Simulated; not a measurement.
**CrSi4Mo: from a guess to a relaxed structure**

Aim: relax a trial structure of CrSi4Mo and see where it ends.

Computed with an electronic-structure code (DFT PBE, scalar-relativistic, plane waves, PAW, unless a step's input says otherwise).

**1. The structure to begin with**

Symmetry: P4/mmm, No. 123, tetragonal system. Conventional cell: a = 3.332 Å, b = 3.332 Å, c = 8.146 Å, α = 90.00°, β = 90.00°, γ = 90.00°. Around Cr (site symmetry 4/mmm) lie 10 Si at 2.70 to 2.75 Å. Si (site symmetry 4mm) is surrounded by 5 Si at 2.65 to 2.75 Å and 4 Mo at 2.70 Å and 1 Cr at 2.75 Å. Si (site symmetry 4mm) has 5 Si at 2.65 to 2.75 Å and 4 Cr at 2.70 Å and 1 Mo at 2.75 Å as nearest neighbours. Around Mo (site symmetry 4/mmm) lie 10 Si at 2.70 to 2.75 Å.

As a file:

```
CELL_PARAMETERS angstrom
3.33217 0.00000 0.00000
0.00000 3.33217 0.00000
0.00000 0.00000 8.14578
ATOMIC_POSITIONS crystal
Cr 0.00000 0.00000 0.00000
Si 0.00000 0.00000 0.66261
Si 0.50000 0.50000 0.16261
Si 0.00000 0.00000 0.33739
Si 0.50000 0.50000 0.83739
Mo 0.50000 0.50000 0.50000
```


**2. A first look at the guess**

The input, input.yaml:

```yaml
crystal:
  lattice:
    - [3.33217377, 0.0, 0.0]
    - [0.0, 3.33217377, 0.0]
    - [0.0, 0.0, 8.14577666]
  atoms:
    - { symbol: Cr, position: [0.0, 0.0, 0.0], spin: 3.0 }
    - { symbol: Si, position: [0.0, 0.0, 0.66261387] }
    - { symbol: Si, position: [0.5, 0.5, 0.16261387] }
    - { symbol: Si, position: [0.0, 0.0, 0.33738613] }
    - { symbol: Si, position: [0.5, 0.5, 0.83738613] }
    - { symbol: Mo, position: [0.5, 0.5, 0.5] }
basis:
  ecutwfc: 420
kpoints:
  mp_grid: { grid: [6, 6, 2] }
hamiltonian:
  xc: pbe
scf:
  occupations: { method: gaussian, width: 0.1 }
  lower_state_search: "off"
output:
  forces: true
  stress: true
  eigenvalues: true
  populations: true
magnetization:
  spin_polarized: true
```

The run is started by

```sh
$ dft run input.yaml --threads 1 --pin off --max-ram 2560MiB --backend cpu --events-out ev --progress --plain --runs-dir out
```

Standard output, cut to the lines that bear on the results:

```text
Warning: RAYON_NUM_THREADS=1 ignored (pool sized by the plan → 1); use --threads N
[...]
Pseudopotentials: kind: paw
Pseudopotential: Cr, paw, valence charge 14, recommended cutoff 420 eV (normal), Cr.paw
Pseudopotential: Si, paw, valence charge 4, recommended cutoff 420 eV (normal), Si.paw
Pseudopotential: Mo, paw, valence charge 14, recommended cutoff 420 eV (normal), Mo.paw
Functional definition: PBE
[...]
Crystal: 6 atoms, lattice volume = 90.446 Å³
Basis set: ecut = 420 eV, 1787 PW (Γ), exchange–correlation on 48×48×120 points (8 copies of the dense FFT grid, shifted against one another)
Bands: 30, of which v1, the nominal top of the filled ones, is band 22 counted from 1 (21 counted from 0)
Symmetry: 16 space group operations
Space group: P4/mmm (ITA 123), of the structure as read, at distance tolerance 4.5e-5 Å
[...]
WARN: the starting moments were not kept: the SCF closed with an absolute magnetisation of 2.7e-6 μB, where they sum to 3 μB in size (1 site). That is at most 0.1 of that sum. Measured as dr2_m measures the in/out step, that magnetisation stands 9.6e-13 eV from none, at or under the [...]
--- Forces (eV/Å), atoms counted from 1 ---
  atom   1  Cr    -0.00000000     0.00000000     0.00000000
  atom   2  Si    -0.00000000     0.00000000     0.42247049
  atom   3  Si    -0.00000000     0.00000000    -0.53879259
  atom   4  Si     0.00000000     0.00000000    -0.42247049
  atom   5  Si     0.00000000     0.00000000     0.53879259
  atom   6  Mo     0.00000000    -0.00000000    -0.00000000
[...]
--- Stress (GPa, compression-positive) ---
      -21.270228      -0.000000      -0.000000
       -0.000000     -21.270228       0.000000
       -0.000000       0.000000     -23.095349
  P = ⅓ Tr σ = -21.8786 GPa (-218.786 kbar)
--- Band table (eV; the first three rows and the last of 40) ---
[...]
--- Löwdin populations: 6 sites ---
  site symbol       q [e]    m [muB]
     0     Cr     13.8102    -0.0000
     1     Si      3.9297    -0.0000
     2     Si      3.9749     0.0000
     3     Si      3.9297    -0.0000
     4     Si      3.9749     0.0000
     5     Mo     13.9730     0.0000
  spilling = 0.009263 (of n_electrons = 44.000000)
```

Run time: 21 s. Hardware: 1 thread of Intel Xeon at 2.70GHz, shared host; peak memory 0.45 GiB.

Per atom:

```tsv
atom	Löwdin electrons
Cr1	13.81
Si2	3.93
Si3	3.98
Si4	3.93
Si5	3.98
Mo6	13.97
```

The Löwdin counts miss 0.41 of the 44 electrons, which the atomic orbitals do not span, so they are no charges.

The probe gives pressure -21.9 GPa, largest force 0.54 eV/Å, gap on this mesh none (metal). A guess like this is first relaxed loosely on the coarse mesh.

**3. A loose first relaxation**

Changes to input.yaml since step 2:

```diff
@@ -28 +28,6 @@
   spin_polarized: true
+relax:
+  adjacent_minimum: "off"
+  f_tol: 0.04
+  max_steps: 70
+  cell: { stress_tol: 0.4 }
```

The run is started by

```sh
$ dft run input.yaml --threads 1 --pin off --max-ram 2560MiB --backend cpu --events-out ev --progress --plain --runs-dir out
```

Standard output:

```text
Warning: RAYON_NUM_THREADS=1 ignored (pool sized by the plan → 1); use --threads N
Engine: dft, x86_64-unknown-linux-gnu
[... 5 set-up lines as earlier in the session ...]
  parameter kappa = 0.804
  parameter beta = 0.06672455060314922
  exchange = pbe_x(kappa = kappa, mu = beta*pi^2/3)
  correlation = pbe_c(beta = beta)
Crystal: 6 atoms, lattice volume = 90.446 Å³
Basis set: ecut = 420 eV, 1787 PW (Γ), exchange–correlation on 48×48×120 points (8 copies of the dense FFT grid, shifted against one another)
Bands: 30, of which v1, the nominal top of the filled ones, is band 22 counted from 1 (21 counted from 0)
[... 2 set-up lines as earlier in the session ...]
Magnetic group: BNS 123.339 (UNI 999), of the structure as read, at distance tolerance 4.5e-5 Å
k-points: 20 of 72
Non-local potential: Cr, projectors of the file, l = 0: 3, l = 1: 2, l = 2: 3, l = 3: 1
Non-local potential: Si, projectors of the file, l = 0: 2, l = 1: 2, l = 2: 2
Non-local potential: Mo, projectors of the file, l = 0: 3, l = 1: 2, l = 2: 2, l = 3: 1
PAW form: soft (Blöchl's): semilocal exchange-correlation on the pseudo side does not see the compensation charge
PAW one-centre angular grid: Cr, 590 points (default); XC on 64 Gauss nodes
PAW one-centre angular grid: Si, 110 points (default); XC on 64 Gauss nodes
PAW one-centre angular grid: Mo, 590 points (default); XC on 64 Gauss nodes
Initial density: superposition of atomic densities (chi_scale 0.1, normalization cell)
Starting moments: Σ|m| = 3 μB on 1 of 6 sites
Initial wavefunctions: pseudopotential atomic-orbital guess
Functional: x = pbe(κ = 0.804, μ = 0.2195149727645171), c = pbe(β = 0.06672455060314922)
SCF iter   1: F=—  HF=-10881.994681 eV  |F-HF|=—  |Δ(HF+E_count)|=         —  Δρ=1.40e-1 (↑1.40e-1 ↓3.93e-2)  dr2=3.87e1  dr2_m=2.64e0  M=0.633 μB ∫|m|=1.466 μB  β_m=0.30  ethr=3.10e-3  ⟨swp⟩=6.0  Hψ=5100  notcnv=0
preconditioner: auto → Kerker (q_TF=auto, 2.420 Å⁻¹)  [metal: Δε(μ)=0.011 eV  Ē_g=7.126 eV  σ=0.100 eV  W_gap=0.06  n_scr=18 (ndim 8)  ℏωp=20.7 eV  f_vac=0.000  D(μ)=2.05/eV (n_scr^D=8)]
spin=Collinear: Kerker preconditioning applied to the charge; magnetization (m = ρ↑ − ρ↓) channel mixes plain (no charge-response kernel on spin).
SCF iter   2: F=—  HF=-10879.348632 eV  |F-HF|=—  |Δ(HF+E_count)|=    2.65e0  Δρ=6.32e-2 (↑5.56e-2 ↓6.32e-2)  dr2=2.26e1  dr2_m=8.87e-2  M=1.729 μB ∫|m|=2.735 μB  β_m=0.30  ethr=3.10e-3  ⟨swp⟩=3.9  Hψ=3148  notcnv=0  defer=89
SCF iter   3: F=—  HF=-10878.184208 eV  |F-HF|=—  |Δ(HF+E_count)|=    1.16e0  Δρ=4.12e-2 (↑4.12e-2 ↓1.78e-2)  dr2=1.73e0  dr2_m=5.14e-1  M=1.277 μB ∫|m|=2.387 μB  β_m=0.30  ethr=3.10e-3  ⟨swp⟩=2.9  Hψ=2795  notcnv=0  defer=87
SCF iter   4: F=—  HF=-10878.001587 eV  |F-HF|=—  |Δ(HF+E_count)|=   1.83e-1  Δρ=2.00e-2 (↑1.33e-2 ↓2.00e-2)  dr2=2.97e-1  dr2_m=1.65e-1  M=1.575 μB ∫|m|=2.675 μB  β_m=0.30  ethr=3.10e-3  ⟨swp⟩=2.1  Hψ=1767  notcnv=0  defer=84
SCF iter   5: F=—  HF=-10878.080906 eV  |F-HF|=—  |Δ(HF+E_count)|=   7.93e-2  Δρ=4.36e-2 (↑4.36e-2 ↓1.15e-2)  dr2=1.73e0  dr2_m=5.85e-1  M=0.993 μB ∫|m|=2.306 μB  β_m=0.30  ethr=6.76e-4  ⟨swp⟩=2.3  Hψ=2286  notcnv=0  defer=84
SCF iter   6: F=—  HF=-10877.997182 eV  |F-HF|=—  |Δ(HF+E_count)|=   8.37e-2  Δρ=1.51e-2 (↑1.42e-2 ↓1.51e-2)  dr2=1.23e-2  dr2_m=1.77e-1  M=1.399 μB ∫|m|=2.546 μB  β_m=0.30  ethr=6.76e-4  ⟨swp⟩=2.1  Hψ=1727  notcnv=0  defer=82
Mixer restart at iter 6: flushing history
spin-set hold released at iteration 6 (the charge has settled, or the pull on large starting moments outlasts its swing): the magnetisation degrees of freedom join the quasi-Newton model from the next iteration; the mixer history was flushed
SCF iter   7: F=—  HF=-10878.026938 eV  |F-HF|=—  |Δ(HF+E_count)|=   2.98e-2  Δρ=1.67e-2 (↑1.67e-2 ↓1.39e-2)  dr2=9.89e-3  dr2_m=1.92e-1  M=1.237 μB ∫|m|=2.404 μB  β_m=0.30  ethr=2.80e-5  ⟨swp⟩=1.8  Hψ=1300  notcnv=0  defer=82
SCF iter   8: F=—  HF=-10878.043085 eV  |F-HF|=—  |Δ(HF+E_count)|=   1.61e-2  Δρ=1.47e-2 (↑1.47e-2 ↓1.41e-2)  dr2=3.16e-3  dr2_m=1.70e-1  M=1.183 μB ∫|m|=2.341 μB  β_m=0.13  ethr=2.25e-5  ⟨swp⟩=1.6  Hψ=1261  notcnv=0  defer=82
SCF iter   9: F=—  HF=-10878.101066 eV  |F-HF|=—  |Δ(HF+E_count)|=   5.80e-2  Δρ=1.80e-2 (↑1.80e-2 ↓1.39e-2)  dr2=2.16e-2  dr2_m=2.08e-1  M=0.849 μB ∫|m|=2.029 μB  β_m=0.47  ethr=7.18e-6  ⟨swp⟩=2.3  Hψ=1995  notcnv=0  defer=78
SCF iter  10: F=—  HF=-10878.239641 eV  |F-HF|=—  |Δ(HF+E_count)|=   1.39e-1  Δρ=1.54e-2 (↑1.54e-2 ↓7.89e-3)  dr2=8.61e-2  dr2_m=1.08e-1  M=0.385 μB ∫|m|=1.273 μB  β_m=0.69  ethr=7.18e-6  ⟨swp⟩=3.0  Hψ=2425  notcnv=0  defer=77
SCF iter  11: F=—  HF=-10878.314717 eV  |F-HF|=—  |Δ(HF+E_count)|=   7.51e-2  Δρ=4.53e-3 (↑3.90e-3 ↓4.53e-3)  dr2=3.96e-2  dr2_m=5.88e-3  M=0.002 μB ∫|m|=0.235 μB  β_m=0.89  ethr=7.18e-6  ⟨swp⟩=3.2  Hψ=2877  notcnv=0  defer=78
SCF iter  12: F=—  HF=-10878.311199 eV  |F-HF|=—  |Δ(HF+E_count)|=   3.52e-3  Δρ=6.31e-3 (↑6.31e-3 ↓3.88e-3)  dr2=2.05e-2  dr2_m=1.49e-2  M=-0.113 μB ∫|m|=0.220 μB  β_m=0.95  ethr=7.18e-6  ⟨swp⟩=2.7  Hψ=2285  notcnv=0  defer=77
SCF iter  13: F=—  HF=-10878.322995 eV  |F-HF|=—  |Δ(HF+E_count)|=   1.18e-2  Δρ=3.20e-3 (↑3.20e-3 ↓1.34e-3)  dr2=1.49e-2  dr2_m=2.38e-3  M=-0.038 μB ∫|m|=0.058 μB  β_m=0.97  ethr=7.18e-6  ⟨swp⟩=2.0  Hψ=2075  notcnv=0  defer=77
SCF iter  14: F=—  HF=-10878.324877 eV  |F-HF|=—  |Δ(HF+E_count)|=   1.88e-3  Δρ=5.90e-4 (↑5.24e-4 ↓5.90e-4)  dr2=6.11e-4  dr2_m=1.63e-4  M=-0.009 μB ∫|m|=0.017 μB  β_m=0.99  ethr=7.18e-6  ⟨swp⟩=2.4  Hψ=1962  notcnv=0  defer=78
SCF iter  15: F=—  HF=-10878.325167 eV  |F-HF|=—  |Δ(HF+E_count)|=   2.90e-4  Δρ=4.64e-4 (↑4.55e-4 ↓4.64e-4)  dr2=1.16e-3  dr2_m=8.29e-6  M=-0.001 μB ∫|m|=0.006 μB  β_m=0.86  ethr=1.39e-6  ⟨swp⟩=2.2  Hψ=1827  notcnv=0  defer=78
SCF iter  16: F=—  HF=-10878.325025 eV  |F-HF|=—  |Δ(HF+E_count)|=   1.41e-4  Δρ=4.95e-4 (↑4.95e-4 ↓3.42e-4)  dr2=4.19e-5  dr2_m=1.19e-4  M=-0.011 μB ∫|m|=0.028 μB  β_m=0.78  ethr=1.39e-6  ⟨swp⟩=1.7  Hψ=1270  notcnv=0  defer=78
SCF iter  17: F=—  HF=-10878.325087 eV  |F-HF|=—  |Δ(HF+E_count)|=   6.20e-5  Δρ=9.37e-5 (↑8.72e-5 ↓9.37e-5)  dr2=7.75e-6  dr2_m=4.41e-6  M=0.002 μB ∫|m|=0.006 μB  β_m=0.75  ethr=9.52e-8  ⟨swp⟩=2.2  Hψ=1905  notcnv=0  defer=78
SCF iter  18: F=—  HF=-10878.325103 eV  |F-HF|=—  |Δ(HF+E_count)|=   1.53e-5  Δρ=3.02e-5 (↑1.59e-5 ↓3.02e-5)  dr2=4.06e-6  dr2_m=5.88e-8  M=0.000 μB ∫|m|=0.001 μB  β_m=0.63  ethr=1.76e-8  ⟨swp⟩=2.2  Hψ=1622  notcnv=0  defer=77
SCF iter  19: F=—  HF=-10878.325102 eV  |F-HF|=—  |Δ(HF+E_count)|=   1.45e-7  Δρ=7.60e-6 (↑6.79e-6 ↓7.60e-6)  dr2=3.22e-7  dr2_m=9.00e-9  M=0.000 μB ∫|m|=0.000 μB  β_m=0.73  ethr=9.24e-9  ⟨swp⟩=1.3  Hψ=1140  notcnv=0  defer=77
iter 20 did not close the SCF: its close was put off for a magnetic moment that had not settled (scf_convergence_deferred on its scf_iter line)
SCF iter  20: F=-10878.325102 eV  HF=-10878.325102 eV  |F-HF|=1.13e-8  |Δ(HF+E_count)|=   1.36e-9  Δρ=1.66e-6 (↑1.66e-6 ↓1.21e-6)  dr2=1.25e-8  dr2_m=7.21e-10  M=0.000 μB ∫|m|=0.000 μB  β_m=0.81  ethr=2.27e-10  ⟨swp⟩=8.2  Hψ=4553  notcnv=0
iter 21 did not close the SCF: its close was put off for a magnetic moment that had not settled (scf_convergence_deferred on its scf_iter line)
SCF iter  21: F=-10878.325102 eV  HF=-10878.325102 eV  |F-HF|=1.56e-10  |Δ(HF+E_count)|=  9.26e-10  Δρ=4.85e-7 (↑3.68e-7 ↓4.85e-7)  dr2=3.37e-10  dr2_m=7.42e-11  M=0.000 μB ∫|m|=0.000 μB  β_m=0.91  ethr=2.84e-11  ⟨swp⟩=1.5  Hψ=2607  notcnv=0
SCF iter  22: F=-10878.325102 eV  HF=-10878.325102 eV  |F-HF|=3.46e-11  |Δ(HF+E_count)|=  1.07e-10  Δρ=1.15e-7 (↑1.15e-7 ↓1.10e-7)  dr2=4.08e-11  dr2_m=2.27e-12  M=0.000 μB ∫|m|=0.000 μB  ethr=1.00e-12  ⟨swp⟩=1.0  Hψ=3060  notcnv=0
WARN: the starting moments were not kept: the SCF closed with an absolute magnetisation of 2.7e-6 μB, where they sum to 3 μB in size (1 site). That is at most 0.1 of that sum. Measured as dr2_m measures the in/out step, that magnetisation stands 9.4e-13 eV from none, at or under the dr2_threshold of 1.0e-7 eV: it is no larger than a step whose dr2_m would equal this threshold. The system may hold no moment; this SCF shows only that its start led to no more than that. To try another start: raise the starting moments (crystal.atoms[].spin, magnetization.per_species, magnetization.initial_magnetization, or on a non-collinear deck that types none of these the spinor_matrix: blocks that start its atoms; where the total moment is fixed, keep their sum and leave initial_magnetization as it is; typed ones take the place of any that the run laid by itself, positive ones on a crystal's lanthanoids without a Hubbard term where scf.initial_density.shell_occupations: [] is typed) or, if the notice of its spin-set hold's release reads "site moments contracting" or "site moments show no strong build", lengthen the hold (scf.mixing.spin_hold: { on: { confirm: 4 } }). Each may lead to a state that holds a moment. A second SCF, from the converged charge density, with the starting moments and any scf.initial_density.shell_occupations laid on it anew, would have followed, and was not run: the deck does not ask for one (magnetization.retry_lost_moments is false, the default). To let it run, set magnetization.retry_lost_moments: true and run the deck again, where that key's refused combinations let it; where memory then withholds it, that run's warning says so.
SCF 1 converged in 22 iterations: F = -10878.325102 eV  dr2 = 4.08e-11
relax step   1: F+E_penalty+E_count = -10878.32510244 eV  Δ(F+E_penalty+E_count) = +0.000e0 eV  max|allowed force component| = 5.388e-1 eV/Å  Δτ_max = 0.0000 Å  P = -21.879 GPa  Ω = 90.446 Å³  (22 SCF iters, dr2 threshold 1.00e-7 eV, accepted)
[... 23 lines left out ...]
relax step   2: F+E_penalty+E_count = -10879.44317312 eV  Δ(F+E_penalty+E_count) = -1.118e0 eV  max|allowed force component| = 4.660e-1 eV/Å  Δτ_max = 0.0407 Å  P = -3.346 GPa  Ω = 78.271 Å³  energy of the carried Pulay correction = +2.855e-3 eV  (11 SCF iters, dr2 threshold 6.00e-7 eV, accepted)
[... 20 lines left out ...]
relax step   3: F+E_penalty+E_count = -10879.47389738 eV  Δ(F+E_penalty+E_count) = -3.072e-2 eV  max|allowed force component| = 2.285e-1 eV/Å  Δτ_max = 0.0440 Å  P = +1.637 GPa  Ω = 76.162 Å³  energy of the carried Pulay correction = +3.392e-3 eV  (11 SCF iters, dr2 threshold 6.00e-7 eV, accepted)
[... 20 lines left out ...]
relax step   4: F+E_penalty+E_count = -10879.48035698 eV  Δ(F+E_penalty+E_count) = -6.460e-3 eV  max|allowed force component| = 9.570e-3 eV/Å  Δτ_max = 0.0104 Å  P = -0.116 GPa  Ω = 76.829 Å³  energy of the carried Pulay correction = +3.221e-3 eV  (10 SCF iters, dr2 threshold 6.00e-7 eV, accepted)
[... 13 lines left out ...]
relax step   5: F+E_penalty+E_count = -10879.47802441 eV  Δ(F+E_penalty+E_count) = +2.333e-3 eV  max|allowed force component| = 9.588e-3 eV/Å  Δτ_max = 0.0000 Å  P = -0.127 GPa  Ω = 76.829 Å³  stress off target by 2.74e-1 GPa  SCF on the basis re-selected at this cell (its energy is not comparable with the rows above)  (6 SCF iters)
basis re-selected at this cell: Δ(F+E_penalty+E_count) = +2.333e-3 eV, ΔP = -0.011 GPa vs the last step (what re-selecting the basis moved, of the pressure what is left beyond the Pulay correction that the steps carried, after the strain that the cell walked since its last selection, with what the two solves' SCF thresholds leave and, on support functions, any second-order correction that the steps lacked; it is no measure of the basis error at this ecutwfc). The dense FFT grid was sized anew with the basis: this SCF ran on 24×24×54 points, the steps before it on 24×24×60, so part of this shift can come from that change (see relax.cell in the input reference). This SCF's stress stands 2.74e-1 GPa from its target on what of the cell is left free (relax.cell.stress_tol is 4.00e-1 GPa) and its largest allowed force component is 9.59e-3 eV/Å (relax.f_tol is 4.00e-2 eV/Å): within both
SCF converged after 6 iterations
Magnetization: -0.0000 μB (22.0000 up, 22.0000 down)
Absolute magnetization: 0.0000 μB (∫|ρ↑−ρ↓|, with the PAW one-centre terms)
Spin contamination: 0.0000 ħ² per cell (⟨S²⟩ above its minimum at these occupations)
Per-site moments (μB) at R_I (Å): [(-4.431339395012337e-6, 1.0448785568182668), (1.0154363946199968e-7, 1.0448785568182668), (4.231313844140007e-7, 1.0064393089142112), (1.0154363949130939e-7, 1.0448785568182668), (4.231313844586892e-7, 1.0064393089142112), (4.718372294640136e-7, 1.0704552469761155)]
Free energy (F): -10879.478024 eV
Harris-Foulkes:  -10879.478024 eV  (|F-HF|=4.00e-11)
Internal energy: -10879.471963 eV  (E = F + TS)
E sigma→0 (E₀):  -10879.474994 eV
Entropy (-TS):   -0.006062 eV (-1.010 meV/atom)
Fermi energy:    15.219001 eV
--- Per-component energies (eV) ---
  E_band       = -186.186777
  E_kinetic    = 964.655997
  E_local      = -2927.980200  (includes V_loc(G=0)·N_el)
  E_nonlocal   = 321.296639
  E_hartree    = 1228.492550
  E_xc         = -553.011199
  E_vxc        = -606.624599  (∫ρ·V_xc dr)
  E_paw        = -6447.863673  (= ΣΔE_a)
  E_vpaw       = -394.520673  (= ΣTr[D̂ρ^β])
  E_aug_tail   = 0.000415  (compensation charges beyond the density's cutoff)
  E_ewald      = -3465.062492
  E_smearing   = -0.006062  (= −TS)
  E_closure    = -0.000000  (closes the sum)
  Σ components = -10879.478024   (vs F -10879.478024, Δ=0.00e0)
--- Forces (eV/Å), atoms counted from 1 ---
  atom   1  Cr    -0.00000000     0.00000000     0.00000000
  atom   2  Si     0.00000000     0.00000000     0.00958850
  atom   3  Si     0.00000000     0.00000000     0.00334109
  atom   4  Si    -0.00000000    -0.00000000    -0.00958850
  atom   5  Si    -0.00000000    -0.00000000    -0.00334109
  atom   6  Mo    -0.00000000     0.00000000     0.00000000
  max |Σ_I F_I| component: 3.18e-27 eV/Å
--- Stress (GPa, compression-positive) ---
       -0.052787       0.000000       0.000000
        0.000000      -0.052787      -0.000000
        0.000000      -0.000000      -0.274030
  P = ⅓ Tr σ = -0.1265 GPa (-1.265 kbar)
--- Band table (eV; the first three rows and the last of 40) ---
  k-point 0 ↑: bands = ["-56.1707", "-45.2777", "-27.5946", "-27.5946", "-27.4313", "-19.4749", "-19.3293", "-19.3293", "1.6756", "3.5156", "5.1761", "9.2668", "11.9854", "12.0050", "13.0586", "13.0586", "13.1326", "13.4871", "14.8960", "14.8960", "14.8985", "14.8985", "15.2687", "16.0301", "18.4069", "18.6802", "18.7600", "18.9672", "18.9672", "19.7439"]
[... 3 lines left out ...]
--- Relaxed structure (4 steps of the walk, 4 accepted, 1 SCFs on fresh bases) ---
  F+E_penalty+E_count = -10879.47802441 eV   max|allowed force component| = 9.588e-3 eV/Å   (the final SCF, on the basis selected at the relaxed cell)
  cell:  # Å, volume = 76.8285 Å³
    - [3.155416831991193, 6.612270377613928e-34, 2.8593601632925095e-34]
    - [-4.825170275556109e-34, 3.155416831991193, 3.842265219424309e-34]
    - [2.795977747664932e-33, 9.39273774606188e-34, 7.716300935639637]
  atoms:
    - { symbol: Cr, position: [1.1452452574301056e-33, 3.6802013878580893e-34, -2.1295986231677584e-19] }
    - { symbol: Si, position: [-1.3391630186041308e-32, 1.4255430017429294e-33, 0.6717288572921546] }
    - { symbol: Si, position: [0.49999999999999994, 0.49999999999999994, 0.15809731181076636] }
    - { symbol: Si, position: [-1.2539109620173227e-32, 2.0035230463992545e-33, 0.32827114270784546] }
    - { symbol: Si, position: [0.49999999999999994, 0.49999999999999994, 0.8419026881892334] }
    - { symbol: Mo, position: [0.49999999999999994, 0.49999999999999994, 0.49999999999999994] }
--- Löwdin populations: 6 sites ---
  site symbol       q [e]    m [muB]
     0     Cr     13.9284    -0.0000
     1     Si      3.8706     0.0000
     2     Si      3.8994     0.0000
     3     Si      3.8706     0.0000
     4     Si      3.8994     0.0000
     5     Mo     14.0838     0.0000
  spilling = 0.010177 (of n_electrons = 44.000000)
```

It took 58 s on 1 thread of Intel Xeon at 2.70GHz, shared host; peak memory 0.47 GiB.

The steps of the relaxation:

| step | E - E(step 1) (eV/cell) | largest force component (eV/Å) | pressure (GPa) | volume (Å³) |
| --- | --- | --- | --- | --- |
| 1 | 0.0000 | 0.5388 | -21.88 | 90.45 |
| 2 | -1.1181 | 0.4660 | -3.35 | 78.27 |
| 3 | -1.1488 | 0.2285 | 1.64 | 76.16 |
| 4 | -1.1553 | 0.0096 | -0.12 | 76.83 |
| 5 | -1.1529 | 0.0096 | -0.13 | 76.83 |

Step 1 is the start. Step 5 repeats the geometry before it on a plane-wave basis chosen anew for that cell, so its energy need not be comparable with the rows above.

|  | before | after | change |
| --- | --- | --- | --- |
| a (Å) | 3.332 | 3.155 | -5.3 % |
| b (Å) | 3.332 | 3.155 | -5.3 % |
| c (Å) | 8.146 | 7.716 | -5.3 % |
| volume (Å³/atom) | 15.07 | 12.80 | -15.1 % |
| shortest distance (Å) | 2.649 | 2.440 | -7.9 % |
| space group (0.01 Å) | P4/mmm | P4/mmm | same |

Forces and stress were held to the start's 16 operations: a distortion of lower symmetry was not tested.

By site:

```tsv
atom	Löwdin electrons
Cr1	13.93
Si2	3.87
Si3	3.90
Si4	3.87
Si5	3.90
Mo6	14.08
```

The Löwdin counts miss 0.45 of the 44 electrons, which the atomic orbitals do not span, so they are no charges.

(Part 1 of 3 ends here.)
